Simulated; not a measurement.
# SiGeN+ (quintet): inputs that go wrong

2 inputs are run for SiGeN+ (quintet) as typed; the log has to tell whether the result can be used and what must change.

Program: an electronic-structure code, Gaussian basis. Level of theory: the settings change from run to run. These are calculated values, not measurements.

23 further runs of the same task are left out: 10 that didn't finish, 13 set aside as unsound or not needed.

## (1) What is computed

The geometry is a PBE0/def2-TZVP stationary point (not a proven minimum) of the parent state, kept for this charge and spin. No spin-orbit coupling is included. 

3 atoms, charge 1, spin multiplicity 5.

Atoms are counted from 1 here; the program's logs count them from 0.

Bond lengths: Ge1–Si2 2.316 Å, Si2–N3 1.660 Å. Angles: Ge1–Si2–N3 180.0°.

## (2) Try 1

Contents of in.yaml:

```yaml
crystal:
  periodic: [false, false, false]
  atoms:
    - {symbol: Ge, position_ang: [0.000000, 0.000000, 2.097500]}
    - {symbol: Si, position_ang: [0.000000, 0.000000, -0.218800]}
    - {symbol: N, position_ang: [0.000000, 0.000000, -1.878700]}
basis:
  gaussian: {orbitals: 6-31G}
total_charge: 1
magnetization: {spin_polarized: false, initial_magnetization: 4}
correlation: {method: fic_mrcisd_q, electrons: outside_noble_gas, active_space: {window: {electrons: 6, orbitals: 6}, places: [1, 2]}}
```

Run with:

```sh
dft run in.yaml --threads 1 --pin off --events-out ev --progress --plain --max-ram 2393MiB
```

Standard output:

```text
Error: invalid value for `correlation.active_space`: name one of window, places and ras
```

Wall time 0.03 s (1 thread of Arm Neoverse V1, shared host).

What is wrong: The run was refused. The active space is defined twice. Fix: keep one definition.

## (3) Try 2

Contents of in.yaml:

```yaml
crystal:
  periodic: [false, false, false]
  atoms:
    - {symbol: Ge, position_ang: [0.000000, 0.000000, 2.097500]}
    - {symbol: Si, position_ang: [0.000000, 0.000000, -0.218800]}
    - {symbol: N, position_ang: [0.000000, 0.000000, -1.878700]}
basis:
  gaussian: {orbitals: cc-pVDZ}
total_charge: 1
magnetization: {spin_polarized: false, initial_magnetization: 4}
correlation: {method: fic_mrcisd_q, electrons: valence, active_space: {window: {electrons: 2, orbitals: 200}}}
scf: {omitted_lower_state_checks: [cluster_reference]}
```

The command is unchanged.

Standard output:

```text
Functional definition: HF
  name "HF"
  cite "Fock, Z. Phys. 61, 126 (1930) doi:10.1007/BF01340294"
  parent pbe
  exchange = exact_x
  correlation = 0
these checks for a lower state are left out or cut short: cluster_reference
650 factors; integrals over basis functions are off by at most 6.4e-4 eV
mean field evaluation 1: about -65795.8470 eV, gradient 3.9e1 eV
mean field evaluation 2: about -65795.8526 eV, gradient 3.9e1 eV
mean field evaluation 4: about -65801.4251 eV, gradient 1.9e1 eV
mean field evaluation 8: about -65803.4446 eV, gradient 2.8e-1 eV
mean field evaluation 16: about -65803.2491 eV, gradient 3.9e0 eV
mean field evaluation 32: about -65805.1413 eV, gradient 2.0e-6 eV
mean field evaluation 64: about -65803.1801 eV, gradient 5.1e0 eV
mean field evaluation 96: about -65799.4018 eV, gradient 1.7e1 eV
mean field evaluation 128: about -65805.1389 eV, gradient 2.8e-1 eV
mean field evaluation 160: about -65805.1354 eV, gradient 4.1e-1 eV
mean field evaluation 192: about -65799.8144 eV, gradient 3.7e0 eV
mean field evaluation 224: about -65803.4476 eV, gradient 5.8e-2 eV
mean field evaluation 256: about -65803.4387 eV, gradient 4.2e-2 eV
mean field -65805.14129858 eV, -2418.2943383960 hartree, gradient 7.4e-6 eV, S^2 6.000000; 19 other end points of the search recorded, 0 dependent functions left out
reference -65805.14129858 eV, -2418.2943383960 hartree; 28, 24 occupied and 31, 35 virtual orbitals, 650 factors
Error: 2 electrons in 200 orbitals form no window around the highest filled level of the reference
```

Run time: 12 s. Hardware: 1 thread of Arm Neoverse V1, shared host.

What is wrong: The run stopped with an error. The active window can't be built from these electrons and orbitals. Fix: choose counts that fit the spin, the electrons and the basis.

## (4) How the runs ended

| try | level | ended | cause | time |
| --- | --- | --- | --- | --- |
| 1 | MRCISD+Q(6,6)/6-31G | refused | the active space is defined twice | 0.03 s |
| 2 | MRCISD+Q(2,200)/cc-pVDZ | stopped by an error | the active window can't be built from these electrons and orbitals | 12 s |

1 refused, 1 stopped by an error.
